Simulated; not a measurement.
What does this script print? It uses the Python package of the program (0.2.0).

`drho_tibeb.py`:
```python
"""Density difference of TiBeB against its sublattices."""

import dft as az
import numpy as np

VECTORS = np.array([
    [3.278237, 0.0, 0.0],
    [-1.639118, 2.839036, 0.0],
    [0.0, 0.0, 3.142913],
])
SITES = [
    ("Ti", [1 / 3, 2 / 3, 0.0]),
    ("Be", [2 / 3, 1 / 3, 0.5]),
    ("B", [0.0, 0.0, 0.5]),
]


def make_crystal(cell):
    crystal = az.Crystal(lattice=az.Lattice.of(cell))
    for symbol, position in SITES:
        crystal = crystal.atom(symbol, position)
    return crystal

# same cell, cutoff and mesh for the crystal and its parts
def solve(crystal):
    return (
        crystal.calculation()
        .occupations(az.OccupationsMethod.FERMI_DIRAC, width=0.1)
        .functional("PBEsol")
        .scf(tolerance=1e-10)
        .basis(460, grid_basis="typed")  # plane waves up to this kinetic energy
        .kpoints(10, 10, 9)  # sampling of the Brillouin zone
        .density()
        .run(threads=1)
    )


whole = solve(make_crystal(VECTORS))
difference = whole.density().channels[0].density_e_per_ang3.copy()
binding = whole.report["free_energy_ev"]
for element in ["Ti", "Be", "B"]:
    part = az.Crystal(lattice=az.Lattice.of(VECTORS))
    for symbol, position in SITES:
        if symbol == element:
            part = part.atom(symbol, position)
    alone = solve(part)
    difference -= alone.density().channels[0].density_e_per_ang3
    binding -= alone.report["free_energy_ev"]
    print(f"{element} sublattice: {alone.report['n_electrons']:g} electrons, {alone.report['n_iterations']} iterations")

voxel = abs(np.linalg.det(VECTORS)) / difference.size
print(f"energy of the crystal less its unpolarised sublattices: {binding / len(SITES):.4f} eV/atom")
print(f"net charge of the difference {difference.sum() * voxel:.5f} e, charge rearranged {0.5 * np.abs(difference).sum() * voxel:.3f} e")
print(f"extremes {difference.min():.4f} and {difference.max():.4f} e/A^3")
for (symbol, position) in SITES:
    index = tuple(int(round(p * n)) % n for p, n in zip(position, difference.shape))
    print(f"  change of the pseudo-density at the grid point nearest {symbol}: {difference[index]:+.4f} e/A^3")
profile = difference.mean(axis=(0, 1))
print("planar mean along the third vector:", np.round(profile[:: max(len(profile) // 12, 1)], 4))
```

```console
$ python drho_tibeb.py
Ti sublattice: 12 electrons, 8 iterations
Be sublattice: 2 electrons, 6 iterations
B sublattice: 3 electrons, 7 iterations
energy of the crystal less its unpolarised sublattices: -3.6581 eV/atom
net charge of the difference 0.00000 e, charge rearranged 0.498 e
extremes -0.3169 and 0.1066 e/A^3
  change of the pseudo-density at the grid point nearest Ti: -0.1100 e/A^3
  change of the pseudo-density at the grid point nearest Be: -0.0810 e/A^3
  change of the pseudo-density at the grid point nearest B: -0.1708 e/A^3
planar mean along the third vector: [-0.0657 -0.0315 -0.0051  0.0056  0.0198  0.029   0.03    0.029   0.0198
  0.0056 -0.0051 -0.0315]
```

Notes:
- No spin polarisation was allowed.
- The mesh is modest for a metal, so energies can be off by several to tens of meV an atom and pressures by half a GPa or more; differences at equal mesh fare better.
- Grid values close to the nuclei reflect the PAW or pseudopotential construction, not the all-electron fields.
- This cell is a computed structure, which may not be the phase found in nature.
- Charge moved counts every rearrangement, bonding and polarisation too, and is no transfer between atoms; the bare sublattices are artificial references. Values near the nuclei depend on the potentials.
- Finished in 7.5 s on 1 thread of Arm Neoverse V1, on a shared host, peak memory 0.33 GiB.
